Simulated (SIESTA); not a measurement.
Wanted: the native input for a SIESTA 5.4.2 run.

```
Task                     : density of states
Functional               : PBEsol
Potentials or basis      : PseudoDojo 0.4 standard (PBEsol files)
Basis                    : DZP (energy shift 0.003 Ry; two zetas on semicore shells)
Grid cutoff              : 800 Ry
Energy shift             : 0.003 Ry
k mesh                   : 8 × 8 × 8
Occupations              : fermi-dirac, width 0.05 eV
Spin                     : no spin polarisation
Hubbard terms            : Zr d U = 4 eV
Hubbard projector method : 1
U from the first cycle   : yes
broadening (eV)          : 0.05 eV
window from (eV)         : -25 eV
window to (eV)           : 5 eV
energy points            : 301
k mesh for the DOS       : 12 × 12 × 12
```

ZrB:

```
Zr B
1.0
     0.00000    2.32500    2.32500
     2.32500    0.00000    2.32500
     2.32500    2.32500    0.00000
Zr B
1 1
Direct
  0.00000 0.00000 0.00000
  0.50000 0.50000 0.50000
```

The input as run:

ZrB.fdf

```
SystemName                      ZrB
SystemLabel                     ZrB
NumberOfSpecies                 2
NumberOfAtoms                   2
%block ChemicalSpeciesLabel
  1  40 Zr
  2   5 B
%endblock ChemicalSpeciesLabel

LatticeConstant                 1.0 Ang
%block LatticeVectors
     0.0000000000     2.3250000000     2.3250000000
     2.3250000000     0.0000000000     2.3250000000
     2.3250000000     2.3250000000     0.0000000000
%endblock LatticeVectors
AtomicCoordinatesFormat         Fractional
%block AtomicCoordinatesAndAtomicSpecies
     0.0000000000     0.0000000000     0.0000000000  1  Zr
     0.5000000000     0.5000000000     0.5000000000  2  B
%endblock AtomicCoordinatesAndAtomicSpecies

%block kgrid.MonkhorstPack
    8   0   0  0.0
    0   8   0  0.0
    0   0   8  0.0
%endblock kgrid.MonkhorstPack
XC.Functional                   GGA
XC.Authors                      PBEsol
PAO.BasisSize                   DZP
PAO.EnergyShift                 0.003 Ry
Mesh.Cutoff                     800 Ry
DFTU.ProjectorGenerationMethod  1
%block DFTU.Proj
  Zr 1
  n=4 2
  4.00 0.00
  0.0
%endblock DFTU.Proj
DFTU.PopTol                     1.0e-5
DFTU.FirstIteration             true
OccupationFunction              FD
ElectronicTemperature           0.05 eV
MaxSCFIterations                200
SCF.MustConverge                false
SCF.Mixer.Method                Pulay
SCF.Mixer.Weight                0.1
SCF.Mixer.History               10
SCF.DM.Tolerance                5.0e-05
SCF.H.Tolerance                 1.0e-03 eV
WriteForces                     true
Charge.Mulliken                 end
%block ProjectedDensityOfStates
  EF -25.0 5.0 0.05 301 eV
%endblock ProjectedDensityOfStates
%block PDOS.kgrid.MonkhorstPack
   12   0   0  0.0
    0  12   0  0.0
    0   0  12  0.0
%endblock PDOS.kgrid.MonkhorstPack
%block PAO.Basis
  Zr 5
  n=4 0 2
    3.497 0.000
  n=5 0 2
    8.986 0.000
  n=4 1 2
    4.065 0.000
  n=5 1 1
    8.986
  n=4 2 2
    7.326 0.000
%endblock PAO.Basis
```

Potentials or basis: PseudoDojo 0.4 standard (PBEsol files), DZP (energy shift 0.003 Ry; two zetas on semicore shells).

Run with:

```bash
$ siesta ZrB.fdf > ZrB.out 2>&1
```

It gave:

```yaml
Pressure: 41.0 GPa
Band_gap_on_the_k_mesh: none (metal or under the smearing width)
```

Caveat: the pressure on the cell as given is tens of GPa; the basis of atomic orbitals isn't converged, which shifts pressures, moduli and gaps; U without spin polarisation on a metal has little footing; the U is typed as a test and isn't derived for this compound.

Wall time 4.3 min on 1 thread of Intel(R) Xeon(R) 6975P-C (Granite Rapids) (shared host), peak memory 0.39 GiB.
